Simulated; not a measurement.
# Ta2C: an energy map of one atom, part 2 of 2

Aim: for Ta2C, map the energy of atom 3 (C) over a plane.

DFT PBEsol, scalar-relativistic, plane waves, PAW. Earlier steps stand in the parts before.

## Step 8: p = -0.150, q = -0.300

The input, input.yaml:

```yaml
crystal:
  lattice:
    - [3.0953007044, 0.0, 0.0]
    - [-1.5476503522, 2.6806090424, 0.0]
    - [0.0, 0.0, 4.9210802796]
  atoms:
    - { symbol: Ta, position: [0.3333333333, 0.6666666667, 0.2528761934] }
    - { symbol: Ta, position: [0.6666666667, 0.3333333333, 0.7471238066] }
    - { symbol: C, position: [-0.0484605582, 0.0, -0.0609622243] }
basis:
  ecutwfc: 420
kpoints:
  mp_grid: { grid: [18, 18, 10] }
hamiltonian:
  xc: pbesol
scf:
  occupations: { method: gaussian, width: 0.15 }
output:
  forces: true
  stress: true
  eigenvalues: true
  write_density: true
  write_potential: true
  elf: true
  volumetric_format: npy
```

Command:

```console
dft run input.yaml --threads 2 --pin off --max-ram 5120MiB --backend cpu --events-out ev --progress --plain --runs-dir out
```

The log of the run, cut to the lines that bear on the results:

```text
Warning: RAYON_NUM_THREADS=2 ignored (pool sized by the plan → 2); use --threads N
[...]
Pseudopotentials: kind: paw
Pseudopotential: Ta, paw, valence charge 13, recommended cutoff 420 eV (normal), Ta.paw
Pseudopotential: C, paw, valence charge 4, recommended cutoff 420 eV (normal), C.paw
Functional definition: PBEsol
[...]
Crystal: 3 atoms, lattice volume = 40.832 Å³
Basis set: ecut = 420 eV, 785 PW (Γ), exchange–correlation on 48×48×72 points (8 copies of the dense FFT grid, shifted against one another)
Bands: 19, of which v1, the nominal top of the filled ones, is band 15 counted from 1 (14 counted from 0)
Symmetry: 1 space group operations
Space group: P1 (ITA 1), of the structure as read, at distance tolerance 3.4e-5 Å
k-points: 1624 of 3240 (time reversal used)
[...]
SCF iter   1: F=—  HF=-19860.645973 eV  |F-HF|=—  |Δ(HF+E_count)|=         —  Δρ=7.47e-3  dr2=3.32e-2  ethr=1.77e-3  ⟨swp⟩=5.0  Hψ=141040  notcnv=0
[...]
SCF iter   6: F=-19860.638353 eV  HF=-19860.638353 eV  |F-HF|=3.17e-8  |Δ(HF+E_count)|=   9.77e-8  Δρ=7.58e-6  dr2=4.28e-8  ethr=3.33e-10  ⟨swp⟩=10.1  Hψ=215101  notcnv=0
[...]
SCF converged after 6 iterations
Free energy (F): -19860.638353 eV
[...]
E sigma→0 (E₀):  -19860.634584 eV
Entropy (-TS):   -0.007537 eV (-2.512 meV/atom)
Fermi energy:    18.579931 eV
[...]
--- Forces (eV/Å), atoms counted from 1 ---
  atom   1  Ta    -0.84092260    -0.07423032    -1.81818927
  atom   2  Ta    -2.49763400     0.40560514    -3.61188654
  atom   3  C      3.33859152    -0.33138165     5.43012490
[...]
--- Stress (GPa, compression-positive) ---
       11.270532      -7.649642       6.058079
       -7.649643       9.649881      -1.812434
        6.058078      -1.812434       7.898602
  P = ⅓ Tr σ = 9.6063 GPa (96.063 kbar)
--- Band table (eV; the first three rows and the last of 1624) ---
  k-point 0: bands = ["-49.2179", "-48.9101", "-16.1594", "-15.4620", "-15.4544", "-15.3456", "-15.2750", "-15.2066", "5.5452", "11.6091", "14.4277", "14.4527", "15.5460", "18.0330", "19.1288", "19.1654", "19.5406", "19.7535", "21.2757"]
[...]
```

It took 19 s on 2 threads of AMD EPYC 9R45 (Zen 5), shared host; peak memory 1.4 GiB.

Density in a lattice plane of the grid's cell (edges 3.10 and 4.92 Å, at 0.000 of the third edge), which holds C.

Ten even steps from '0' (0.15 e/Å³) to '9' (1.88 e/Å³):
```
9864210001236899
9864211111236899
8643211122234688
4322112333223445
2111112444322222
0000012343211111
0000001222100000
0000000111000000
0000000000000000
0000000000000000
0000000000000000
0000000111000000
0000011222110000
0000012343210000
0000013444211000
0000012333211000
1110011121111111
3211100111111233
5432100000123456
8753110001124788
```
Columns run along the first of these edges and rows up along the second, over one cell in 16 and 20 even steps from the bottom left corner. Atoms in the plane (fractional): C at (0.95, 0.94).

ELF in the same plane.

Ten even steps from ' ' (0.03) to '@' (0.79):
```
  ==%%@@%%++--::::--**@@@@##::  
::**@@@@##==::....::==%%@@%%==..
##@@@@%%++::........::++%%@@%%##
@@@@%%**--..::----::::--**%%@@@@
%%%%**--....--======::::--**%%%%
**++==::....--==++==::....--++**
==----::....::------::....::--==
------::::::::::::::::..::::----
============----------------====
++++++++++++==============++++++
++++++++====----------====++++++
++++++==--::::::::::::::--==++++
++++==--::::::::::::::..::--==++
++==--::::::--====--::::..::==++
++==--::..::--==++==--::..::--==
++++==::....::--==--::....--==++
####++--::....::::::..::--++**##
@@%%%%**==::........::==**%%%%@@
%%@@@@%%**==::::::--++##@@@@%%%%
--##@@@@%%++--::--==##@@@@%%++::
```
Columns run along the first of these edges and rows up along the second, over one cell in 16 and 20 even steps from the bottom left corner. Atoms in the plane (fractional): C at (0.95, 0.94).

Both are smooth fields of the valence electrons: close to the nuclei they are not physical.

Maxima of ELF outside the ion cores: 0.79 beside C, off the lines to its neighbours, 0.7 Å from C; 0.73 between the atoms, 1.7 Å from Ta.

## Step 9: Point p = -0.150, q = 0.000

Changes to input.yaml since step 8:

```diff
@@ -8,3 +8,3 @@
     - { symbol: Ta, position: [0.6666666667, 0.3333333333, 0.7471238066] }
-    - { symbol: C, position: [-0.0484605582, 0.0, -0.0609622243] }
+    - { symbol: C, position: [-0.0484605582, 0.0, 0.0] }
 basis:
@@ -21,5 +21 @@
   eigenvalues: true
-  write_density: true
-  write_potential: true
-  elf: true
-  volumetric_format: npy
```

Command:

```console
dft run input.yaml --threads 2 --pin off --max-ram 5120MiB --backend cpu --events-out ev --progress --plain --runs-dir out
```

The log of the run, cut to the lines that bear on the results:

```text
Warning: RAYON_NUM_THREADS=2 ignored (pool sized by the plan → 2); use --threads N
[...]
Pseudopotentials: kind: paw
Pseudopotential: Ta, paw, valence charge 13, recommended cutoff 420 eV (normal), Ta.paw
Pseudopotential: C, paw, valence charge 4, recommended cutoff 420 eV (normal), C.paw
Functional definition: PBEsol
[...]
Crystal: 3 atoms, lattice volume = 40.832 Å³
Basis set: ecut = 420 eV, 785 PW (Γ), exchange–correlation on 48×48×72 points (8 copies of the dense FFT grid, shifted against one another)
Bands: 19, of which v1, the nominal top of the filled ones, is band 15 counted from 1 (14 counted from 0)
Symmetry: 2 space group operations
Space group: C2 (ITA 5), of the structure as read, at distance tolerance 3.4e-5 Å
k-points: 866 of 3240 (time reversal used)
[...]
SCF iter   1: F=—  HF=-19861.468186 eV  |F-HF|=—  |Δ(HF+E_count)|=         —  Δρ=5.79e-3  dr2=9.55e-3  ethr=1.77e-3  ⟨swp⟩=5.0  Hψ=73892  notcnv=0
[...]
SCF iter   6: F=-19861.465316 eV  HF=-19861.465316 eV  |F-HF|=1.99e-8  |Δ(HF+E_count)|=   5.40e-8  Δρ=8.03e-6  dr2=2.81e-8  ethr=3.33e-10  ⟨swp⟩=5.3  Hψ=60368  notcnv=0
[...]
SCF converged after 6 iterations
Free energy (F): -19861.465316 eV
[...]
E sigma→0 (E₀):  -19861.461490 eV
Entropy (-TS):   -0.007652 eV (-2.551 meV/atom)
Fermi energy:    18.572497 eV
[...]
--- Forces (eV/Å), atoms counted from 1 ---
  atom   1  Ta    -1.41512962    -0.17322759     0.27084690
  atom   2  Ta    -1.41512962     0.17322759    -0.27084690
  atom   3  C      2.83021904     0.00000000     0.00000000
[...]
--- Stress (GPa, compression-positive) ---
        2.540736       0.000000       0.000000
        0.000000       0.996447      -1.531852
        0.000000      -1.531852       2.377894
  P = ⅓ Tr σ = 1.9717 GPa (19.717 kbar)
--- Band table (eV; the first three rows and the last of 866) ---
  k-point 0: bands = ["-49.1327", "-49.0602", "-16.1653", "-15.4508", "-15.4472", "-15.3286", "-15.3249", "-15.2415", "5.5935", "11.6908", "14.9112", "14.9429", "15.6583", "18.5434", "18.9281", "19.0986", "19.6001", "19.6266", "21.0708"]
[...]
```

It took 6.8 s on 2 threads of AMD EPYC 9R45 (Zen 5), shared host; peak memory 0.96 GiB.

## Step 10: At p = 0.000, q = -0.150

Changes to input.yaml since step 9:

```diff
@@ -8,3 +8,3 @@
     - { symbol: Ta, position: [0.6666666667, 0.3333333333, 0.7471238066] }
-    - { symbol: C, position: [-0.0484605582, 0.0, 0.0] }
+    - { symbol: C, position: [0.0, 0.0, -0.0304811122] }
 basis:
```

Command:

```console
dft run input.yaml --threads 2 --pin off --max-ram 5120MiB --backend cpu --events-out ev --progress --plain --runs-dir out
```

The log of the run, cut to the lines that bear on the results:

```text
[...]
SCF converged after 6 iterations
Free energy (F): -19861.477491 eV
[...]
E sigma→0 (E₀):  -19861.473701 eV
Entropy (-TS):   -0.007580 eV (-2.527 meV/atom)
Fermi energy:    18.579989 eV
[...]
--- Forces (eV/Å), atoms counted from 1 ---
  atom   1  Ta     0.00000000    -0.00000000    -1.17376235
  atom   2  Ta    -0.00000000     0.00000000    -1.48682838
  atom   3  C      0.00000000    -0.00000000     2.66059489
[...]
--- Stress (GPa, compression-positive) ---
        2.061180       0.000000      -0.000000
        0.000000       2.061180       0.000000
       -0.000000       0.000000       1.595664
  P = ⅓ Tr σ = 1.9060 GPa (19.060 kbar)
--- Band table (eV; the first three rows and the last of 330) ---
  k-point 0: bands = ["-49.1765", "-49.0184", "-16.1612", "-15.4502", "-15.4502", "-15.3263", "-15.3263", "-15.2392", "5.5733", "11.6782", "14.8289", "14.8289", "15.5748", "18.4134", "19.1177", "19.1177", "19.7156", "19.7156", "21.0552"]
[...]
```

Wall time 2.8 s (2 threads of AMD EPYC 9R45 (Zen 5), shared host); peak memory 0.59 GiB.

## Step 11: At p = -0.150, q = -0.150

Changes to input.yaml since step 10:

```diff
@@ -8,3 +8,3 @@
     - { symbol: Ta, position: [0.6666666667, 0.3333333333, 0.7471238066] }
-    - { symbol: C, position: [0.0, 0.0, -0.0304811122] }
+    - { symbol: C, position: [-0.0484605582, 0.0, -0.0304811122] }
 basis:
```

Command:

```console
dft run input.yaml --threads 2 --pin off --max-ram 5120MiB --backend cpu --events-out ev --progress --plain --runs-dir out
```

The log of the run, cut to the lines that bear on the results:

```text
[...]
SCF converged after 6 iterations
Free energy (F): -19861.256370 eV
[...]
E sigma→0 (E₀):  -19861.252641 eV
Entropy (-TS):   -0.007459 eV (-2.486 meV/atom)
Fermi energy:    18.571870 eV
[...]
--- Forces (eV/Å), atoms counted from 1 ---
  atom   1  Ta    -1.11282841    -0.11289670    -0.95804198
  atom   2  Ta    -1.83117719     0.26679598    -1.81855381
  atom   3  C      2.94400131    -0.15390158     2.77660759
[...]
--- Stress (GPa, compression-positive) ---
        4.709068      -3.593010       2.927451
       -3.593010       3.141412      -1.608732
        2.927451      -1.608732       3.927021
  P = ⅓ Tr σ = 3.9258 GPa (39.258 kbar)
--- Band table (eV; the first three rows and the last of 1624) ---
  k-point 0: bands = ["-49.1721", "-49.0037", "-16.1633", "-15.4541", "-15.4504", "-15.3366", "-15.3058", "-15.2327", "5.5818", "11.6656", "14.7881", "14.8039", "15.6259", "18.3375", "19.0256", "19.1185", "19.5625", "19.6845", "21.1256"]
[...]
```

Wall time 13 s (2 threads of AMD EPYC 9R45 (Zen 5), shared host); peak memory 1.5 GiB.

## Step 12: The scan collected

Energy above the undisturbed cell in eV/cell; points alike by symmetry are filled in, and a dash was not computed:

```csv
p \ q,-0.300,-0.150,0.000,0.150,0.300
-0.300,1.797,1.082,0.844,1.082,1.797
-0.150,1.040,0.422,0.213,0.422,1.040
0.000,0.790,0.201,0.000,0.201,0.790
0.150,1.040,0.422,0.213,0.422,1.040
0.300,1.797,1.082,0.844,1.082,1.797
```

Pressure in GPa:

| p \ q | -0.300 | -0.150 | 0.000 | 0.150 | 0.300 |
| --- | --- | --- | --- | --- | --- |
| -0.300 | 16.1 | 9.9 | 7.8 | 9.9 | 16.1 |
| -0.150 | 9.6 | 3.9 | 2.0 | 3.9 | 9.6 |
| 0.000 | 7.4 | 1.9 | 0.0 | 1.9 | 7.4 |
| 0.150 | 9.6 | 3.9 | 2.0 | 3.9 | 9.6 |
| 0.300 | 16.1 | 9.9 | 7.8 | 9.9 | 16.1 |

## Step 13: Results

What follows sums up all 2 parts.

| quantity | value |
| --- | --- |
| highest point | 1.797 eV/cell at (p, q) = (-0.300, -0.300) |
| lowest point away from the origin | 0.201 eV/cell at (0.000, -0.150) |

**Reading.** The undisturbed cell is the lowest computed point. Read as harmonic, the points at ±0.150 Å give force constants of 18.93 eV/Å² along p and 17.84 eV/Å² along q, so the site is nearly isotropic in this plane. The runs treat Ta without spin-orbit coupling.
